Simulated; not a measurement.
# YSe: stress in a strained cell

Aim: deform YSe (equal xx and yy strain of +2 %) and compute stress, forces and field gradients with LAPW, PAW and all-electron datasets made for the crystal.

Computed with an electronic-structure code (DFT LDA, scalar-relativistic, unless a step's input says otherwise).

## Step 1: Starting point

Symmetry: Fm-3m, No. 225, cubic system. The conventional cell has a = 5.750 Å, b = 5.750 Å, c = 5.750 Å, α = 90.00°, β = 90.00°, γ = 90.00°. Around Y (site symmetry m-3m) lie 6 Se at 2.88 Å. Se (site symmetry m-3m) is surrounded by 6 Y at 2.88 Å.

As a file:

```cif
data_structure
_symmetry_space_group_name_H-M 'Fm-3m'
_symmetry_Int_Tables_number 225
_cell_length_a 5.7500
_cell_length_b 5.7500
_cell_length_c 5.7500
_cell_angle_alpha 90.000
_cell_angle_beta 90.000
_cell_angle_gamma 90.000
_cell_volume 190.11
loop_
_atom_site_label
_atom_site_type_symbol
_atom_site_symmetry_multiplicity
_atom_site_Wyckoff_symbol
_atom_site_fract_x
_atom_site_fract_y
_atom_site_fract_z
_atom_site_occupancy
Y1 Y 4 a 0.00000 0.00000 0.00000 1
Se1 Se 4 b 0.50000 0.00000 0.00000 1
```

The file gives the conventional cell by its symmetry; the runs use the cell typed in the input.

Atoms are numbered in the order of the input: Y1, Se2.

## Step 2: The deformed structure

Space group Fm-3m before, I4/mmm after.

## Step 3: LAPW, all electrons

The input, input.yaml:

```yaml
crystal:
  lattice:
    - [0.0, 2.9325, 2.875]
    - [2.9325, 0.0, 2.875]
    - [2.9325, 2.9325, 0.0]
  atoms:
    - { symbol: "Y", position: [0.0, 0.0, 0.0] }
    - { symbol: Se, position: [0.5, 0.5, 0.5] }
kpoints:
  mp_grid: { grid: [7, 7, 7] }
  band_path:
    path:
      - [0.0, 0.0, 0.0]
      - [0.0, 0.5, 0.5]
      - [0.25, 0.75, 0.5]
      - [0.0, 0.5, 0.0]
      - [0.0, 0.0, 0.0]
      - [0.5, 0.5, 0.0]
      - [0.38005, 0.61995, 0.0]
      - [-0.38005, 0.38005, 0.0]
      - [0.0, 0.0, 0.0]
    npoints: 5
scf:
  occupations: { method: fermi_dirac, width: 0.03 }
hamiltonian:
  xc: lda
  pseudopotentials: { kind: all_electron, lapw: { basis_error: 0.00025 } }
output:
  forces: true
  stress: true
  eigenvalues: true
```

Run with:

```bash
dft run input.yaml --threads 1 --pin off --max-ram 3072MiB --backend cpu --events-out ev --progress --plain --runs-dir out
```

The program printed, shortened:

```text
LAPW: plane waves up to 7.757 Å⁻¹, error target 2.5e-4 eV per atom; small_component_spin mean_spin; Se in spheres of 1.430 Å, 24 of its electrons in bands, Dirac shells []; Y in spheres of 1.445 Å, 29 of its electrons in bands, Dirac shells []
[...]
Pseudopotentials: kind: all_electron
Pseudopotential: Y, LAPW, valence charge 29, Koelling and Harmon's equation, gaussian nucleus
Pseudopotential: Se, LAPW, valence charge 24, Koelling and Harmon's equation, gaussian nucleus
Functional definition: SPW92
[...]
Crystal: 2 atoms, lattice volume = 49.447 Å³
Basis set: ecut = 229.24653827110987 eV, 387 PW (Γ), exchange–correlation at level 2
Bands: 32, of which v1, the nominal top of the filled ones, is band 27 counted from 1 (26 counted from 0)
Symmetry: 16 space group operations
Space group: I4/mmm (ITA 139), of the structure as read, at distance tolerance 3.7e-5 Å
k-points: 40 of 343
[...]
SCF iter   1: F=—  HF=-158060.140213 eV  |F-HF|=—  |Δ(HF+E_count)|=         —  Δρ=1.90e-2  dr2=3.83e-1  ethr=7.22e-4  ⟨swp⟩=2.4  Hψ=7624  notcnv=0
[...]
SCF iter   7: F=-158060.010882 eV  HF=-158060.010882 eV  |F-HF|=8.73e-10  |Δ(HF+E_count)|=   4.03e-6  Δρ=6.22e-6  dr2=1.56e-8  ethr=1.73e-8  ⟨swp⟩=2.0  Hψ=3878  notcnv=0
[...]
NSCF: frozen V_eff on 41 k-points
SCF converged after 7 iterations
Free energy (F): -158060.010882 eV
[...]
E sigma→0 (E₀):  -158060.008992 eV
Entropy (-TS):   -0.003780 eV (-1.890 meV/atom)
Fermi energy:    13.237553 eV
[...]
--- Forces (eV/Å), atoms counted from 1 ---
  atom   1  Y      0.00000000     0.00000000    -0.00000000
  atom   2  Se    -0.00000000    -0.00000000     0.00000000
[...]
--- Stress (GPa, compression-positive) ---
       -8.087261       0.000000       0.000000
        0.000000      -8.087261       0.000000
        0.000000       0.000000      -5.270579
  P = ⅓ Tr σ = -7.1484 GPa (-71.484 kbar)
--- Band table (eV; the first three rows and the last of 40) ---
[...]
```

It took 14 s on 1 thread of Intel Xeon Platinum 8488C (Sapphire Rapids), shared host; peak memory 0.38 GiB.

In short: pressure -7.15 GPa; no gap.

## Step 4: PAW on the default files

The input, input.yaml:

```yaml
crystal:
  lattice:
    - [0.0, 2.9325, 2.875]
    - [2.9325, 0.0, 2.875]
    - [2.9325, 2.9325, 0.0]
  atoms:
    - { symbol: "Y", position: [0.0, 0.0, 0.0] }
    - { symbol: Se, position: [0.5, 0.5, 0.5] }
kpoints:
  mp_grid: { grid: [7, 7, 7] }
scf:
  occupations: { method: fermi_dirac, width: 0.03 }
hamiltonian:
  xc: lda
  pseudopotentials: { kind: paw }
output:
  forces: true
  stress: true
  eigenvalues: true
  efg: { contact_densities: true }
  write_density: true
  write_potential: true
  elf: true
  volumetric_format: npy
```

Run with:

```bash
dft run input.yaml --threads 1 --pin off --max-ram 3072MiB --backend cpu --events-out ev --progress --plain --runs-dir out
```

The program printed, shortened:

```text
Y: output.efg is read without spin–orbit coupling, which moves field gradients at and beside such atoms by some per cent and up to a factor of two; PAW files take it under magnetization.noncollinear and magnetization.spin_orbit
[...]
Pseudopotentials: kind: paw
Pseudopotential: Y, paw, valence charge 11, recommended cutoff 420 eV (normal)
Pseudopotential: Se, paw, valence charge 16, recommended cutoff 420 eV (normal)
[... 1 set-up line as earlier in the session ...]
[...]
Crystal: 2 atoms, lattice volume = 49.447 Å³
Basis set: ecut = 420 eV, 941 PW (Γ)
Bands: 18, of which v1, the nominal top of the filled ones, is band 14 counted from 1 (13 counted from 0)
[... 2 set-up lines as earlier in the session ...]
k-points: 40 of 343
[...]
  atom   1  Y      0.00000000     0.00000000     0.00000000
  atom   2  Se    -0.00000000     0.00000000     0.00000000
[...]
--- Stress (GPa, compression-positive) ---
       -8.093109       0.000000       0.000000
        0.000000      -8.093109       0.000000
        0.000000       0.000000      -5.279193
  P = ⅓ Tr σ = -7.1551 GPa (-71.551 kbar)
--- PAW observables at the nuclei: V_zz in 10²¹ V/m², potentials from the cell's mean, atoms counted from 1 ---
  atom   1  Y  V_zz =    -1.910830   η = 0.0000   by run symmetry: allowed
            electrostatic potential = -5715.981052 V   contact ρ = 441917.233787 e/Å³
  atom   2  Se V_zz =    -1.712037   η = 0.0000   by run symmetry: allowed
            electrostatic potential = -4712.697701 V   contact ρ = 261613.849656 e/Å³
--- Band table (eV; the first three rows and the last of 40) ---
  k-point 0: bands = ["-37.2682", "-37.2635", "-37.2585", "-37.2540", "-37.2540", "-31.7833", "-11.7825", "-11.7825", "-11.7784", "-3.1521", "8.8588", "8.8588", "8.8938", "11.6240", "11.6240", "11.7762", "12.0918", "12.3484"]
[...]
```

Wall time 3.6 s (1 thread of Intel Xeon Platinum 8488C (Sapphire Rapids), shared host); peak memory 0.45 GiB.

This run gives: pressure -7.16 GPa; no gap; Vzz Y1 -1.91 (η = 0.00), Se2 -1.71 (η = 0.00) (10²¹ V/m²).

The fields are shown in the conventional cell of this run's space group, carried over from its grid by interpolation.

Density in a lattice plane of the grid's cell (edges 4.15 and 5.75 Å, at 0.000 of the third edge), which holds Y and Se.

Ten even steps from '0' (0.05 e/Å³) to '9' (38.03 e/Å³):
```
000000000000000000
000000000000000000
000000000000000000
000000000000000000
000000000000000000
000000000000000000
000000000000000000
000000000000000000
531000000000000013
972000000000000027
531000000000000013
000000000000000000
000000000000000000
000000000000000000
000000000000000000
000000000000000000
000000000000000000
000000000000000000
000000000000000000
000000000000000000
```
Columns run along the first of these edges and rows up along the second, over one cell in 18 and 20 even steps from the bottom left corner. Atoms in the plane (fractional): Y at (0.00, 0.00), Se at (0.00, 0.50).

ELF in the same plane.

Values, 12 rows by 8 columns:
```
0.80 0.84 0.29 0.08 0.14 0.08 0.29 0.84
0.50 0.30 0.08 0.10 0.13 0.10 0.08 0.30
0.29 0.27 0.22 0.14 0.12 0.14 0.22 0.27
0.79 0.76 0.60 0.25 0.13 0.25 0.60 0.76
0.54 0.75 0.74 0.39 0.14 0.39 0.74 0.75
0.07 0.59 0.76 0.44 0.14 0.44 0.76 0.59
0.54 0.75 0.74 0.39 0.14 0.39 0.74 0.75
0.79 0.76 0.60 0.25 0.13 0.25 0.60 0.76
0.29 0.27 0.22 0.14 0.12 0.14 0.22 0.27
0.50 0.30 0.08 0.10 0.13 0.10 0.08 0.30
0.80 0.84 0.29 0.08 0.14 0.08 0.29 0.84
0.33 0.83 0.45 0.08 0.14 0.08 0.45 0.83
```
Columns run along the first of these edges and rows up along the second, over one cell in 8 and 12 even steps from the bottom left corner. Atoms in the plane (fractional): Y at (0.00, 0.00), Se at (0.00, 0.50).

Both are smooth fields of the valence electrons: close to the nuclei they are not physical.

Maxima of ELF outside the ion cores: 0.80 in the shell around Se, 0.8 Å from Se.

## Step 5: Datasets made for this crystal

Changes to input.yaml since step 4:

```diff
@@ -14,3 +14,3 @@
   xc: lda
-  pseudopotentials: { kind: paw }
+  pseudopotentials: { kind: all_electron, datasets: crystal }
 output:
@@ -20,5 +20 @@
   efg: { contact_densities: true }
-  write_density: true
-  write_potential: true
-  elf: true
-  volumetric_format: npy
```

Run with:

```bash
dft run input.yaml --threads 1 --pin off --max-ram 3072MiB --backend cpu --events-out ev --progress --plain --runs-dir out
```

The program printed, shortened:

```text
[...]
band count auto-derived: 15 (N_el = 17.0; filled up to band 9; 13 by the electrons, moments and atoms)
Y: output.efg is read without spin–orbit coupling, which moves field gradients at and beside such atoms by some per cent and up to a factor of two; PAW files take it under magnetization.noncollinear and magnetization.spin_orbit
[...]
[... 1 set-up line as earlier in the session ...]
Pseudopotential: Y, paw, valence charge 11, recommended cutoff 220 eV (normal), Koelling and Harmon's equation, gaussian nucleus
Pseudopotential: Se, paw, valence charge 16, recommended cutoff 220 eV (normal), Koelling and Harmon's equation, gaussian nucleus
[... 1 set-up line as earlier in the session ...]
[...]
Crystal: 2 atoms, lattice volume = 49.447 Å³
Basis set: ecut = 220 eV, 339 PW (Γ)
Bands: 15, of which v1, the nominal top of the filled ones, is band 9 counted from 1 (8 counted from 0)
[... 1 set-up line as earlier in the session ...]
[...]
  atom   1  Y     -0.00000000    -0.00000000    -0.00000000
  atom   2  Se     0.00000000     0.00000000    -0.00000000
[...]
--- Stress (GPa, compression-positive) ---
       -8.087750       0.000000       0.000000
        0.000000      -8.087750       0.000000
        0.000000       0.000000      -5.271432
  P = ⅓ Tr σ = -7.1490 GPa (-71.490 kbar)
  It holds what live shells' own plane waves past their cutoff add
--- PAW observables at the nuclei: V_zz in 10²¹ V/m², potentials from the cell's mean, atoms counted from 1 ---
  atom   1  Y  V_zz =    -1.907555   η = 0.0000   by run symmetry: allowed
            electrostatic potential = -5711.874033 V   contact ρ = 441977.382660 e/Å³
  atom   2  Se V_zz =    -1.740022   η = 0.0000   by run symmetry: allowed
            electrostatic potential = -4709.171744 V   contact ρ = 261679.575036 e/Å³
--- Band table (eV; the first three rows and the last of 40) ---
  k-point 0: bands = ["-30.5169", "-10.5135", "-10.5135", "-10.5097", "-1.8877", "10.1241", "10.1241", "10.1592", "12.8893", "12.8893", "13.0415", "13.3570", "13.6137"]
[...]
```

Run time: 6.6 s. Hardware: 1 thread of Intel Xeon Platinum 8488C (Sapphire Rapids), shared host; peak memory 0.54 GiB.

Read from it: pressure -7.15 GPa; no gap; Vzz Y1 -1.91 (η = 0.00), Se2 -1.74 (η = 0.00) (10²¹ V/m²).

## Step 6: Side by side

Stress (GPa, compression positive):

| method | xx | yy | zz | yz | xz | xy |
| --- | --- | --- | --- | --- | --- | --- |
| LAPW | -8.09 | -8.09 | -5.27 | 0.00 | 0.00 | 0.00 |
| PAW | -8.09 | -8.09 | -5.28 | 0.00 | 0.00 | 0.00 |
| crystal datasets | -8.09 | -8.09 | -5.27 | 0.00 | 0.00 | 0.00 |

```
          method  pressure (GPa)  Vzz Y1 (10²¹ V/m²)  Vzz Se2 (10²¹ V/m²)  SCF cycles, all passes
            LAPW           -7.15                   –                    –                       7
             PAW           -7.16               -1.91                -1.71                       6
crystal datasets           -7.15               -1.91                -1.74                      11
```

## Step 7: Outcome

| quantity | value |
| --- | --- |
| pressure | LAPW -7.15, PAW -7.16, crystal datasets -7.15 GPa |
| largest shear or deviatoric stress (LAPW) | 1.88 GPa |

In words: The largest part of the stress beyond the pressure is 1.88 GPa in size, in the zz component; the atoms are carried along and not relaxed. No run of the undeformed cell stands beside it, so the pressure holds what the given cell had before the change. PAW: stress within 0.01 GPa of LAPW. Crystal datasets: stress within 0.01 GPa of LAPW.
